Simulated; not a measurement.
# Sn2Pt: a line through an energy map, part 2 of 2

One line of a two-coordinate grid on Sn2Pt (Fm-3m, No. 225; 3 atoms in the cell): volume per atom is varied, at c/a of the conventional cell = 0.886.

DFT PBEsol, scalar-relativistic, plane waves, PAW. Earlier steps stand in the parts before.

### 10 Changed: occupations.method cold, occupations.width 0.025, dr2_threshold 1.0e-05, ecutwfc left out

The COD entry's cell or inner coordinates are ideal or old and differ from later refinements, so a difference from it is no clean test against experiment.

File input.yaml:

```yaml
crystal:
  lattice:
    - [0.0, 3.4195818122, 3.0287236111]
    - [3.4195818122, 0.0, 3.0287236111]
    - [3.4195818122, 3.4195818122, 0.0]
  atoms:
    - { symbol: Sn, position: [0.25, 0.25, 0.25] }
    - { symbol: Sn, position: [0.75, 0.75, 0.75] }
    - { symbol: Pt, position: [0.0, 0.0, 0.0] }
kpoints:
  mp_grid: { grid: [12, 12, 12] }
hamiltonian:
  xc: pbesol
  pseudopotentials: { kind: paw }
scf:
  occupations: { method: cold, width: 0.025 }
  convergence: { dr2_threshold: 1.0e-05 }
output:
  forces: true
  eigenvalues: true
  stress: true
```

Started as:

```
$ dft run input.yaml --threads 1 --pin off --max-ram 2048MiB --backend cpu --events-out ev --progress --plain --runs-dir out
```

Standard output (excerpt; [...] marks lines left out):

```text
Warning: scf.convergence.dr2_threshold = 1e-5 eV is looser than this run's default, which is 1e-7 eV or tighter. The error in the forces grows as the threshold's square root, so leave the key out unless less accurate forces are enough
Warning: output.stress: scf.convergence.dr2_threshold = 1e-5 eV is looser than the 3e-10 eV advised for a printed stress (1e-10 eV for each atom of the cell: 3). What an SCF threshold leaves in a stress goes as its square root, and in the free energy as the threshold itself, and one [...]
Warning: RAYON_NUM_THREADS=1 ignored (pool sized by the plan → 1); use --threads N
[...]
Pseudopotentials: kind: paw
Pseudopotential: Sn, paw, valence charge 14, recommended cutoff 420 eV (normal), Sn.paw
Pseudopotential: Pt, paw, valence charge 18, recommended cutoff 420 eV (normal), Pt.paw
Functional definition: PBEsol
[...]
Crystal: 3 atoms, lattice volume = 70.833 Å³
Basis set: ecut = 420 eV, 1367 PW (Γ), exchange–correlation on 64×64×72 points (8 copies of the dense FFT grid, shifted against one another)
Bands: 28, of which v1, the nominal top of the filled ones, is band 23 counted from 1 (22 counted from 0)
[...]
k-points: 163 of 1728
[...]
SCF iter   1: F=—  HF=-24284.583474 eV  |F-HF|=—  |Δ(HF+E_count)|=         —  Δρ=3.22e-3  dr2=8.73e-3  ethr=1.77e-3  ⟨swp⟩=6.6  Hψ=19943  notcnv=0
[...]
SCF iter   5: F=-24284.580273 eV  HF=-24284.580278 eV  |F-HF|=4.73e-6  |Δ(HF+E_count)|=   1.25e-5  S|Δr|=    0.00e0  Δρ=1.06e-4  dr2=9.63e-6  ethr=2.17e-8  ⟨swp⟩=7.6  Hψ=23800  notcnv=0
[...]
SCF converged after 5 iterations
Stability not checked: this state was not tested for a lower state beside it, because cold or Methfessel-Paxton smearing, or corrected tetrahedra, fill the levels in a way that the test cannot read (fill_not_monotonic; see scf.lower_state_search)
Free energy (F): -24284.580273 eV
[...]
E sigma→0 (E₀):  -24284.580281 eV
Entropy (-TS):   0.000024 eV (0.008 meV/atom)
Fermi energy:    13.134644 eV
[...]
--- Forces (eV/Å), atoms counted from 1 ---
  atom   1  Sn     0.00000000     0.00000000    -0.00000000
  atom   2  Sn    -0.00000000     0.00000000     0.00000000
  atom   3  Pt     0.00000000     0.00000000    -0.00000000
[...]
--- Stress (GPa, compression-positive) ---
       -7.441399      -0.000000       0.000000
       -0.000000      -7.441399       0.000000
        0.000000       0.000000       0.861825
  P = ⅓ Tr σ = -4.6737 GPa (-46.737 kbar)
--- Band table (eV; the first three rows and the last of 163) ---
[... band rows left out ...]
[...]
```

Run time: 30 s. Hardware: 1 thread of Arm Neoverse N1, shared host; peak memory 0.5 GiB.

```
    run     ending       energy change  pressure (GPa)  gap (eV)  force (eV/Å)  cycles  time
 step 9  converged                   0            -4.7      0.00          0.00       7  38 s
variant  converged  0.0 meV/atom (σ→0)            -4.7      0.00          0.00       5  30 s
```

Changing the smearing and convergence setting leaves the energy as it was (0.0 meV/atom). Cost: 5 SCF cycles against 7.

### 11 Grid point (24.21 Å³, 0.886)

File input.yaml:

```yaml
crystal:
  lattice:
    - [0.0, 3.4481634309, 3.0540383508]
    - [3.4481634309, 0.0, 3.0540383508]
    - [3.4481634309, 3.4481634309, 0.0]
  atoms:
    - { symbol: Sn, position: [0.25, 0.25, 0.25] }
    - { symbol: Sn, position: [0.75, 0.75, 0.75] }
    - { symbol: Pt, position: [0.0, 0.0, 0.0] }
basis:
  ecutwfc: 420
kpoints:
  mp_grid: { grid: [12, 12, 12] }
hamiltonian:
  xc: pbesol
  pseudopotentials: { kind: paw }
scf:
  occupations: { method: gaussian, width: 0.15 }
output:
  forces: true
  stress: true
  eigenvalues: true
```

Started as:

```
$ dft run input.yaml --threads 1 --pin off --max-ram 2048MiB --backend cpu --events-out ev --progress --plain --runs-dir out
```

Standard output (excerpt; [...] marks lines left out):

```text
Warning: RAYON_NUM_THREADS=1 ignored (pool sized by the plan → 1); use --threads N
[...]
[... 4 set-up lines as earlier in the session ...]
[...]
Crystal: 3 atoms, lattice volume = 72.624 Å³
Basis set: ecut = 420 eV, 1407 PW (Γ), exchange–correlation on 64×64×72 points (8 copies of the dense FFT grid, shifted against one another)
Bands: 28, of which v1, the nominal top of the filled ones, is band 23 counted from 1 (22 counted from 0)
[... 1 set-up line as earlier in the session ...]
Space group: I4/mmm (ITA 139), of the structure as read, at distance tolerance 4.2e-5 Å
k-points: 163 of 1728
[...]
SCF iter   1: F=—  HF=-24284.525875 eV  |F-HF|=—  |Δ(HF+E_count)|=         —  Δρ=3.18e-3  dr2=9.27e-3  ethr=1.77e-3  ⟨swp⟩=6.0  Hψ=19125  notcnv=0
[...]
SCF iter   7: F=-24284.522701 eV  HF=-24284.522701 eV  |F-HF|=1.92e-8  |Δ(HF+E_count)|=   5.84e-7  Δρ=7.70e-6  dr2=4.51e-8  ethr=2.17e-10  ⟨swp⟩=5.1  Hψ=20689  notcnv=0
[...]
SCF converged after 7 iterations
Free energy (F): -24284.522701 eV
[...]
E sigma→0 (E₀):  -24284.517165 eV
Entropy (-TS):   -0.011072 eV (-3.691 meV/atom)
Fermi energy:    12.655560 eV
[...]
--- Forces (eV/Å), atoms counted from 1 ---
  atom   1  Sn    -0.00000000     0.00000000     0.00000000
  atom   2  Sn     0.00000000     0.00000000     0.00000000
  atom   3  Pt     0.00000000     0.00000000    -0.00000000
[...]
--- Stress (GPa, compression-positive) ---
       -9.128819       0.000000       0.000000
        0.000000      -9.128819       0.000000
        0.000000       0.000000      -1.379185
  P = ⅓ Tr σ = -6.5456 GPa (-65.456 kbar)
--- Band table (eV; the first three rows and the last of 163) ---
[... band rows left out ...]
[...]
```

Run time: 32 s. Hardware: 1 thread of Arm Neoverse N1, shared host; peak memory 0.51 GiB.

That is 84 meV/atom from the zero.

### 12 A run with other settings

Changes to input.yaml since step 11:

```diff
@@ -18,5 +18,6 @@
   occupations: { method: gaussian, width: 0.15 }
+  max_iter: 1
 output:
   forces: true
+  eigenvalues: true
   stress: true
-  eigenvalues: true
```

Started as:

```
$ dft run input.yaml --threads 1 --pin off --max-ram 2048MiB --backend cpu --events-out ev --progress --plain --runs-dir out
```

Standard output:

```text
Warning: RAYON_NUM_THREADS=1 ignored (pool sized by the plan → 1); use --threads N
Engine: dft, aarch64-unknown-linux-gnu
[... 4 set-up lines as earlier in the session ...]
  exchange = pbesol_x
  correlation = pbesol_c
Crystal: 3 atoms, lattice volume = 72.624 Å³
Basis set: ecut = 420 eV, 1407 PW (Γ), exchange–correlation on 64×64×72 points (8 copies of the dense FFT grid, shifted against one another)
Bands: 28, of which v1, the nominal top of the filled ones, is band 23 counted from 1 (22 counted from 0)
[... 2 set-up lines as earlier in the session ...]
k-points: 163 of 1728
Non-local potential: Sn, projectors of the file, l = 0: 2, l = 1: 2, l = 2: 2, l = 3: 2
Non-local potential: Pt, projectors of the file, l = 0: 3, l = 1: 2, l = 2: 2, l = 3: 1
PAW form: soft (Blöchl's): semilocal exchange-correlation on the pseudo side does not see the compensation charge
PAW frozen core: Sn, regenerated for the run's functional, and the local potential with it (the file was generated under x = pbe(κ = 0.804, μ = 0.2195149727645171), c = pbe(β = 0.06672455060314922))
PAW frozen core: Pt, regenerated for the run's functional, and the local potential with it (the file was generated under x = pbe(κ = 0.804, μ = 0.2195149727645171), c = pbe(β = 0.06672455060314922))
PAW one-centre angular grid: Sn, 590 points (default); XC on 64 Gauss nodes
PAW one-centre angular grid: Pt, 590 points (default); XC on 64 Gauss nodes
Initial density: superposition of atomic densities (neutral atoms: chi_scale 0, normalization atom), corrected by the library's trained network
Initial wavefunctions: pseudopotential atomic-orbital guess
Functional: x = pbesol(κ = 0.804, μ = 0.12345679012345678), c = pbesol(β = 0.046)
SCF iter   1: F=—  HF=-24284.525885 eV  |F-HF|=—  |Δ(HF+E_count)|=         —  Δρ=3.20e-3  dr2=9.49e-3  ethr=1.77e-3  ⟨swp⟩=5.2  Hψ=44300  notcnv=0
preconditioner: auto → Kerker (q_TF=auto, 2.528 Å⁻¹)  [metal: Δε(μ)=0.040 eV  Ē_g=16.606 eV  σ=0.150 eV  W_gap=0.15  n_scr=14 (ndim 8)  ℏωp=26.9 eV  f_vac=0.048  D(μ)=0.98/eV (n_scr^D=0)]
Error: did not converge after 1 iterations: dr2 = 9.49e-3 (threshold 1.00e-7), under the density mixer `msr1`, which `scf.mixing.algorithm: auto` chose by the deck's other keys (type `scf.mixing.algorithm: msr1` to keep it); raise `scf.max_iter`, which need not help a stalled SCF, or adjust the mixing (`scf.mixing`) or, under a smearing, its width (`scf.occupations.width`, in either direction: another width is another result); this SCF holds its density and magnetisation to the symmetry operations that it keeps, and cannot end on a state that breaks one of them: if the state sought breaks one, re-run with `crystal.symmetry.detect: false`, without `crystal.symmetry.time_reversal: true`, on a non-collinear deck whose state breaks time reversal, with `crystal.symmetry.time_reversal: false` beside it (there exact exchange or a DFT+U term alone can polarise the run; a magnetic state wants starting moments), where the deck allows it (that run may end on another state, and need not converge either); this run sums exchange and correlation on more points than the dense box has (`basis.xc_grid`), where a deck that converges on the dense box may not converge: try another level (where the key is left out runs that use forces, runs that use the stress, dielectric runs by a finite field, finite-displacement phonons, runs of phonons.displacement_patterns under a GGA or a meta-GGA, phonons by method: dfpt, dielectric runs by the response, runs on support functions, runs on PAW files under a meta-GGA or a hybrid on one, runs at kind: all_electron or under a hybrid on a GGA, runs under a text's formulas of a gradient, and runs on PAW files that evaluate rPW86 or Becke's exchange or LYP's correlation can take a finer level, which can go by the root key accuracy; a number is taken as typed), or, where it is served, `1`, the dense box, on which forces and the stress change with where the atoms sit on the grid; a lower level also moves a field's Born charges, by the response (dielectric, § Limitations, in the input reference) or by a finite field; under a meta-GGA, try another mixer (`scf.mixing.algorithm: anderson` or `broyden`); mind that the stability of the state on which such a run converges can go unchecked at the default of `scf.lower_state_search`; see `basis.xc_grid`, Limitations — the other mixer that `auto` picks from is left to try (`scf.mixing.algorithm: broyden`); it can need more iterations, either can converge an SCF that the other leaves open, and the two can end on different states; the input reference at `scf.mixing.algorithm` says more, and from which start to try it
```

It took 15 s on 1 thread of Arm Neoverse N1, shared host; peak memory 0.47 GiB.

Convergence of the two runs. The quantity is the density residual dr2, in eV.

```
cycle  this run  step 11
    1   0.00949  0.00927
    2         -  0.00196
    3         -   4.9e-4
    4         -   1.4e-4
    5         -   2.5e-5
    6         -   1.1e-6
    7         -   4.5e-8
```

### 13 Why it ended so

After 1 cycle the loop was ended unconverged. The density residual dr2 stood at 0.00949 eV (threshold 1.0e-7). Nothing that it prints is a result.

In the input, scf.max_iter is 1. The limit on iterations ended the loop before it was done.

The cure: delete scf.max_iter (the default then holds).

### 14 What came out

The summary covers parts 1 to 2.

| volume per atom (Å³) | step | energy (meV/atom) | slope (meV/atom per Å³) | pressure (GPa) |
| --- | --- | --- | --- | --- |
| 20.62 | 3 | 103 | −69 | 11.0 |
| 21.22 | 4 | 70 | −42 | 6.8 |
| 21.82 | 6 | 51 | −20 | 3.2 |
| 22.42 | 7 | 45 | −1 | 0.1 |
| 23.01 | 8 | 50 | 15 | −2.5 |
| 23.61 | 9 | 63 | 29 | −4.7 |
| 24.21 | 11 | 84 | 41 | −6.5 |

Energies count from the relaxed crystal. Slopes come from the forces (and the stress, where the cell changes), not from differences of energies.

```
                                                                                                                         run                     outcome
          step 5, run with mp_grid.grid [10, 10, 10], scf.algorithm direct_min, preconditioner local_kerker (against step 4)               +1.4 meV/atom
step 10, run with occupations.method cold, occupations.width 0.025, dr2_threshold 1.0e-05, ecutwfc left out (against step 9)                0.0 meV/atom
                                                                              step 12, run with max_iter 1 (against step 11)  not converged, 1 SCF cycle
```

What this shows: The lowest point of the line is at 22.42 Å³, 45 meV/atom from the zero. Energies and slopes round the minimum, fitted together, put the minimum at 22.439 Å³, with a curvature of about 29 meV/atom per (Å³)². V·d²E/dV² there is about 100 GPa, a bulk modulus under this line's constraint. The well is lopsided: two grid steps out, the energy rises by 24 meV/atom towards smaller values and 18 meV/atom towards larger ones. The highest point computed, at 20.62 Å³, lies 57 meV/atom above the lowest. This is one cut through a surface in two coordinates; the map's lowest point lies off it. Spin-orbit coupling is left out for Pt.
